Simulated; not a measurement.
**C₃H₉F₂O₃Ta: one molecule under many settings**

Aim: run C₃H₉F₂O₃Ta under a spread of inputs, and see what each costs and gives.

Method: the settings change from run to run; program: unnamed code, Gaussian basis.

## 1. The molecule

An earlier PBE0-D4 in a triple-zeta def2 set relaxation fixed the geometry. Ta takes a core potential in def2 sets; no spin-orbit term is included.

SMILES `C[O][Ta]([F])([F])([O]C)[O]C`, 18 atoms, charge 0, spin multiplicity 1.

Atoms are counted from 1 here; the program's logs count them from 0.

Bond lengths: C1–O2 1.390 Å, C1–H10 1.094 Å, C1–H11 1.094 Å, C1–H12 1.095 Å, O2–Ta3 1.887 Å, Ta3–F4 1.898 Å, Ta3–F5 1.909 Å, Ta3–O6 1.875 Å, Ta3–O8 1.884 Å, O6–C7 1.401 Å, C7–H13 1.093 Å, C7–H14 1.094 Å, C7–H15 1.093 Å, O8–C9 1.405 Å, C9–H16 1.093 Å, C9–H17 1.093 Å, C9–H18 1.094 Å. Angles: O2–C1–H10 110.3°, O2–C1–H11 110.1°, O2–C1–H12 110.2°, H10–C1–H11 108.5°, H10–C1–H12 108.8°, H11–C1–H12 108.9°, C1–O2–Ta3 153.5°, O2–Ta3–F4 86.9°, O2–Ta3–F5 171.1°, O2–Ta3–O6 94.7°, O2–Ta3–O8 93.3°, F4–Ta3–F5 84.9°, F4–Ta3–O6 121.1°, F4–Ta3–O8 124.5°, F5–Ta3–O6 92.5°, F5–Ta3–O8 88.6°, O6–Ta3–O8 114.2°, Ta3–O6–C7 140.5° and more.

## 2. B3LYP5/def2-SVPD

This run has a grid of angular degree 23, finite nuclei.

Input file in.yaml:

```yaml
crystal:
  periodic: [false, false, false]
  atoms:
    - {symbol: C, position_ang: [1.642773, -1.638858, -1.507442]}
    - {symbol: O, position_ang: [0.835655, -0.766582, -0.786584]}
    - {symbol: Ta, position_ang: [-0.828963, -0.110042, -0.188880]}
    - {symbol: F, position_ang: [-1.623084, -1.219815, -1.507842]}
    - {symbol: F, position_ang: [-2.627024, 0.306305, 0.297467]}
    - {symbol: O, position_ang: [-0.424202, 1.684548, -0.550844]}
    - {symbol: C, position_ang: [0.633091, 2.483452, -1.006377]}
    - {symbol: O, position_ang: [-0.515263, -0.629245, 1.594297]}
    - {symbol: C, position_ang: [-1.227053, -0.639746, 2.805673]}
    - {symbol: H, position_ang: [2.385129, -1.079229, -2.084448]}
    - {symbol: H, position_ang: [2.169325, -2.313554, -0.825474]}
    - {symbol: H, position_ang: [1.034541, -2.233745, -2.196958]}
    - {symbol: H, position_ang: [0.906826, 3.203278, -0.230807]}
    - {symbol: H, position_ang: [1.506224, 1.870073, -1.249920]}
    - {symbol: H, position_ang: [0.317940, 3.030461, -1.898404]}
    - {symbol: H, position_ang: [-1.221988, -1.651699, 3.218537]}
    - {symbol: H, position_ang: [-0.740888, 0.032375, 3.517715]}
    - {symbol: H, position_ang: [-2.260540, -0.316678, 2.652094]}
basis:
  gaussian: {orbitals: def2-SVPD, final_grid: {core_spheres: 8, valence_spheres: 7, degree: 23}, nuclear_model: gaussian}
hamiltonian: {xc: {name: B3LYP5}}
output: {forces: true}
```

Launch:

```
dft run in.yaml --threads 4 --pin off --events-out ev --progress --plain --max-ram 66560MiB --backend cuda --devices 0, --max-vram 37GiB
```

Log (excerpt; [...] marks lines left out):

```text
Functional definition: B3LYP5
  name "B3LYP5"
  cite "Stephens, Devlin, Chabalowski & Frisch, J. Phys. Chem. 98, 11623 (1994) doi:10.1021/j100096a001"
  cite "Becke, Phys. Rev. A 38, 3098 (1988) doi:10.1103/PhysRevA.38.3098"
  cite "Lee, Yang & Parr, Phys. Rev. B 37, 785 (1988) doi:10.1103/PhysRevB.37.785"
  cite "Vosko, Wilk & Nusair, Can. J. Phys. 58, 1200 (1980) doi:10.1139/p80-159"
[...]
2355 factors; their error is unknown
[...]
mean field -16373.89522609 eV, -601.7295509341 hartree, gradient 5.2e-5 eV, S^2 0.000000; 0 other end points of the search recorded, 0 dependent functions left out
[...]
reference -16373.89562437 eV, -601.7295655704 hartree; 41, 41 occupied and 241, 241 virtual orbitals, 2355 factors
Total energy: -16373.89562437 eV, -601.7295655704 hartree
Atom 0 at     1.642773    -1.638858    -1.507442 Å, force     0.091795    -0.045128    -0.041075 eV/Å
Atom 1 at     0.835655    -0.766582    -0.786584 Å, force     0.414882    -0.086726    -0.103460 eV/Å
Atom 2 at    -0.828963    -0.110042    -0.188880 Å, force     0.111474     0.069453     0.052475 eV/Å
Atom 3 at    -1.623084    -1.219815    -1.507842 Å, force    -0.307045    -0.419542    -0.508370 eV/Å
Atom 4 at    -2.627024     0.306305     0.297467 Å, force    -0.736576     0.145808     0.194223 eV/Å
Atom 5 at    -0.424202     1.684548    -0.550844 Å, force    -0.019340     0.370363    -0.030234 eV/Å
Atom 6 at     0.633091     2.483452    -1.006377 Å, force     0.025755     0.131890    -0.031194 eV/Å
Atom 7 at    -0.515263    -0.629245     1.594297 Å, force     0.163822    -0.126737     0.317057 eV/Å
Atom 8 at    -1.227053    -0.639746     2.805673 Å, force     0.003130    -0.031662     0.133203 eV/Å
Atom 9 at     2.385129    -1.079229    -2.084448 Å, force     0.179857     0.125559    -0.141519 eV/Å
Atom 10 at     2.169325    -2.313554    -0.825474 Å, force     0.131614    -0.168810     0.158818 eV/Å
Atom 11 at     1.034541    -2.233745    -2.196958 Å, force    -0.144041    -0.138009    -0.160563 eV/Å
Atom 12 at     0.906826     3.203278    -0.230807 Å, force     0.077652     0.178951     0.182565 eV/Å
Atom 13 at     1.506224     1.870073    -1.249920 Å, force     0.198520    -0.136692    -0.051801 eV/Å
Atom 14 at     0.317940     3.030461    -1.898404 Å, force    -0.066094     0.137919    -0.220674 eV/Å
Atom 15 at    -1.221988    -1.651699     3.218537 Å, force    -0.006421    -0.244014     0.111369 eV/Å
Atom 16 at    -0.740888     0.032375     3.517715 Å, force     0.110646     0.162951     0.179912 eV/Å
Atom 17 at    -2.260540    -0.316678     2.652094 Å, force    -0.229631     0.074428    -0.040732 eV/Å
Dipole moment:     0.758170     0.113519     0.117491 e Å
```

It took 3.9 s on 1 × H100 (card shared with other runs) with 4 threads of AMD EPYC 7R13, shared host; peak host memory 0.89 GiB.

Largest force 0.776 eV/Å, dipole 3.73 D.

## 3. B2PLYP/def2-TZVPP

Set apart from the defaults: a point charge of 2.00 e beside it.

Edit in.yaml of step 2 so:

```diff
@@ -22,4 +22,4 @@
 basis:
-  gaussian: {orbitals: def2-SVPD, final_grid: {core_spheres: 8, valence_spheres: 7, degree: 23}, nuclear_model: gaussian}
-hamiltonian: {xc: {name: B3LYP5}}
+  gaussian: {orbitals: def2-TZVPP, point_charges: [{charge: 2.00, position_ang: [7.352, 0.342, -0.663]}]}
+hamiltonian: {xc: {name: B2PLYP}}
 output: {forces: true}
```

Same command.

Log:

```text
Functional definition: B2PLYP
  name "B2PLYP"
  cite "Grimme, J. Chem. Phys. 124, 034108 (2006) doi:10.1063/1.2148954"
  cite "Becke, Phys. Rev. A 38, 3098 (1988) doi:10.1103/PhysRevA.38.3098"
  cite "Lee, Yang & Parr, Phys. Rev. B 37, 785 (1988) doi:10.1103/PhysRevB.37.785"
  parameter a = 0.53
  parameter c = 0.27
  exchange = (1 - a)*b88_x + a*exact_x
  correlation = (1 - c)*lyp_c + c*(mp2_os + mp2_ss)
2644 factors; integrals over basis functions are off by at most 1.1e-3 eV
mean field evaluation 1: about -16352.0997 eV, gradient 9.2e1 eV
mean field evaluation 2: about -16352.3371 eV, gradient 9.2e1 eV
mean field evaluation 4: about -16366.4202 eV, gradient 1.4e1 eV
mean field evaluation 8: about -16366.8290 eV, gradient 1.9e0 eV
mean field evaluation 16: about -16366.8345 eV, gradient 6.8e-4 eV
mean field -16366.83446641 eV, -601.4700728016 hartree, gradient 7.4e-6 eV, S^2 0.000000; 0 other end points of the search recorded, 0 dependent functions left out
8 core orbitals not correlated: weight in the atoms' cores, before any rotation towards them, 1.000 or more for the frozen orbitals, at most 0.000 for the correlated occupied ones
reference -16366.83470777 eV, -601.4700816717 hartree; 33, 33 occupied and 389, 389 virtual orbitals, 2644 factors
second order -70.66641887 eV of doubles, -0.00000000 eV of singles
the calculation of the forces begins
Total energy: -16385.91464087 eV, -602.1712562801 hartree
Atom 0 at     1.642773    -1.638858    -1.507442 Å, force    -0.088311    -0.220433    -0.046022 eV/Å
Atom 1 at     0.835655    -0.766582    -0.786584 Å, force     0.975441    -0.122671    -0.198246 eV/Å
Atom 2 at    -0.828963    -0.110042    -0.188880 Å, force    -1.575487    -0.059831     0.386073 eV/Å
Atom 3 at    -1.623084    -1.219815    -1.507842 Å, force     0.124099    -0.048397    -0.044942 eV/Å
Atom 4 at    -2.627024     0.306305     0.297467 Å, force     0.182684     0.006687    -0.033171 eV/Å
Atom 5 at    -0.424202     1.684548    -0.550844 Å, force     0.178162     0.248107    -0.044765 eV/Å
Atom 6 at     0.633091     2.483452    -1.006377 Å, force     0.043007     0.349183    -0.084748 eV/Å
Atom 7 at    -0.515263    -0.629245     1.594297 Å, force     0.415903     0.001392    -0.422770 eV/Å
Atom 8 at    -1.227053    -0.639746     2.805673 Å, force    -0.393145    -0.055891     0.721566 eV/Å
Atom 9 at     2.385129    -1.079229    -2.084448 Å, force    -0.010941     0.015446    -0.102186 eV/Å
Atom 10 at     2.169325    -2.313554    -0.825474 Å, force    -0.056791    -0.039669    -0.041259 eV/Å
Atom 11 at     1.034541    -2.233745    -2.196958 Å, force     0.155354     0.057401     0.058762 eV/Å
Atom 12 at     0.906826     3.203278    -0.230807 Å, force    -0.041728    -0.045670    -0.077960 eV/Å
Atom 13 at     1.506224     1.870073    -1.249920 Å, force    -0.029040    -0.025719    -0.022116 eV/Å
Atom 14 at     0.317940     3.030461    -1.898404 Å, force     0.063410    -0.063374     0.109642 eV/Å
Atom 15 at    -1.221988    -1.651699     3.218537 Å, force    -0.007829     0.136785    -0.069630 eV/Å
Atom 16 at    -0.740888     0.032375     3.517715 Å, force    -0.066441    -0.074513    -0.096321 eV/Å
Atom 17 at    -2.260540    -0.316678     2.652094 Å, force     0.154799    -0.044822     0.000078 eV/Å
Dipole moment:     0.289300     0.107680     0.217551 e Å
```

Wall time 7.5 s (1 × H100 (card shared with other runs) with 4 threads of AMD EPYC 7R13, shared host); peak host memory 2.6 GiB.

Largest force 1.623 eV/Å, dipole 1.81 D.

## 4. PBE0-DH/def2-SVPD

Options: charge +1, multiplicity 2, a point charge of 1.00 e beside it.

Edit in.yaml of step 3 so:

```diff
@@ -22,4 +22,6 @@
 basis:
-  gaussian: {orbitals: def2-TZVPP, point_charges: [{charge: 2.00, position_ang: [7.352, 0.342, -0.663]}]}
-hamiltonian: {xc: {name: B2PLYP}}
+  gaussian: {orbitals: def2-SVPD, point_charges: [{charge: 1.00, position_ang: [7.382, -0.123, -0.949]}]}
+total_charge: 1
+magnetization: {spin_polarized: true, initial_magnetization: 1}
+hamiltonian: {xc: {name: PBE0-DH}}
 output: {forces: true}
```

Launched as before.

Log (excerpt; [...] marks lines left out):

```text
Functional definition: PBE0-DH
  name "PBE0-DH"
  cite "Brémond & Adamo, J. Chem. Phys. 135, 024106 (2011) doi:10.1063/1.3604569"
  cite "Perdew, Burke & Ernzerhof, Phys. Rev. Lett. 77, 3865 (1996) doi:10.1103/PhysRevLett.77.3865"
[...]
2742 factors; integrals over basis functions are off by at most 1.1e-3 eV
[...]
mean field -16342.50703337 eV, -600.5760561273 hartree, gradient 3.3e-6 eV, S^2 0.798104; 14 other end points of the search recorded, 0 dependent functions left out
8 core orbitals not correlated: weight in the atoms' cores, before any rotation towards them, 1.000 or more for the frozen orbitals, at most 0.000 for the correlated occupied ones
reference -16342.50706558 eV, -600.5760573111 hartree; 33, 32 occupied and 241, 242 virtual orbitals, 2742 factors
second order -59.60314050 eV of doubles, -0.00000000 eV of singles
[...]
Atom 8 at    -1.227053    -0.639746     2.805673 Å, force     1.886209    -0.059224     0.481704 eV/Å
Atom 9 at     2.385129    -1.079229    -2.084448 Å, force     0.135651     0.220060     0.156310 eV/Å
Atom 10 at     2.169325    -2.313554    -0.825474 Å, force     0.075972    -0.147828     0.329111 eV/Å
Atom 11 at     1.034541    -2.233745    -2.196958 Å, force    -0.167014    -0.134159     0.126460 eV/Å
Atom 12 at     0.906826     3.203278    -0.230807 Å, force    -0.053574     0.017669     0.065788 eV/Å
Atom 13 at     1.506224     1.870073    -1.249920 Å, force     0.037175    -0.076697    -0.026628 eV/Å
Atom 14 at     0.317940     3.030461    -1.898404 Å, force    -0.068094     0.000725    -0.040819 eV/Å
Atom 15 at    -1.221988    -1.651699     3.218537 Å, force    -0.320617    -0.383259    -0.066265 eV/Å
Atom 16 at    -0.740888     0.032375     3.517715 Å, force     0.003247     0.109025    -0.067545 eV/Å
Atom 17 at    -2.260540    -0.316678     2.652094 Å, force    -0.549588    -0.049777    -0.539081 eV/Å
Dipole moment:     1.052612    -0.304306     0.690406 e Å
```

Run time: 25 s. Hardware: 1 × H100 (card shared with other runs) with 4 threads of AMD EPYC 7R13, shared host; peak host memory 2.4 GiB.

Largest force 4.588 eV/Å, ⟨S²⟩ 0.798.

## 5. BLYP/ANO-RCC-VTZP

This run has multiplicity 3, the search for lower states set to light.

Edit in.yaml of step 4 so:

```diff
@@ -22,6 +22,6 @@
 basis:
-  gaussian: {orbitals: def2-SVPD, point_charges: [{charge: 1.00, position_ang: [7.382, -0.123, -0.949]}]}
-total_charge: 1
-magnetization: {spin_polarized: true, initial_magnetization: 1}
-hamiltonian: {xc: {name: PBE0-DH}}
+  gaussian: {orbitals: ANO-RCC-VTZP}
+magnetization: {spin_polarized: true, initial_magnetization: 2}
+hamiltonian: {xc: {name: BLYP}}
+scf: {lower_state_search: light}
 output: {forces: true}
```

Same command.

Log (excerpt; [...] marks lines left out):

```text
Functional definition: BLYP
  name "BLYP"
  cite "Becke, Phys. Rev. A 38, 3098 (1988) doi:10.1103/PhysRevA.38.3098"
  cite "Lee, Yang & Parr, Phys. Rev. B 37, 785 (1988) doi:10.1103/PhysRevB.37.785"
[...]
3200 factors; their error is unknown
[...]
mean field -439564.64966120 eV, -16153.7029274282 hartree, gradient 9.5e-6 eV, S^2 2.003046; 10 other end points of the search recorded, 0 dependent functions left out
[...]
reference -439564.65024225 eV, -16153.7029487815 hartree; 72, 70 occupied and 398, 400 virtual orbitals, 3200 factors
Total energy: -439564.65024225 eV, -16153.7029487815 hartree
Relativity: scalar
Atom 0 at     1.642773    -1.638858    -1.507442 Å, force    -0.788846    -0.257076     0.165172 eV/Å
Atom 1 at     0.835655    -0.766582    -0.786584 Å, force     4.408905    -1.184939    -1.653702 eV/Å
[...]
Atom 8 at    -1.227053    -0.639746     2.805673 Å, force    -0.184891     0.258778     0.268715 eV/Å
Atom 9 at     2.385129    -1.079229    -2.084448 Å, force     0.397660     0.289394    -0.128846 eV/Å
Atom 10 at     2.169325    -2.313554    -0.825474 Å, force     0.331625    -0.082243     0.177294 eV/Å
Atom 11 at     1.034541    -2.233745    -2.196958 Å, force    -0.050651    -0.055880    -0.150951 eV/Å
Atom 12 at     0.906826     3.203278    -0.230807 Å, force     0.186487     0.139045     0.201639 eV/Å
Atom 13 at     1.506224     1.870073    -1.249920 Å, force     0.311224    -0.038966    -0.015489 eV/Å
Atom 14 at     0.317940     3.030461    -1.898404 Å, force     0.001502     0.055718    -0.169577 eV/Å
Atom 15 at    -1.221988    -1.651699     3.218537 Å, force    -0.009622    -0.264832     0.127113 eV/Å
Atom 16 at    -0.740888     0.032375     3.517715 Å, force     0.176046     0.021920     0.189415 eV/Å
Atom 17 at    -2.260540    -0.316678     2.652094 Å, force    -0.214004    -0.076462    -0.084179 eV/Å
Dipole moment:     0.980487    -0.099250     0.246843 e Å
```

Wall time 45 s (1 × H100 (card shared with other runs) with 4 threads of AMD EPYC 7R13, shared host); peak host memory 1.9 GiB.

Largest force 4.856 eV/Å, dipole 4.88 D, ⟨S²⟩ 2.003.

[end of part 1 of 2]
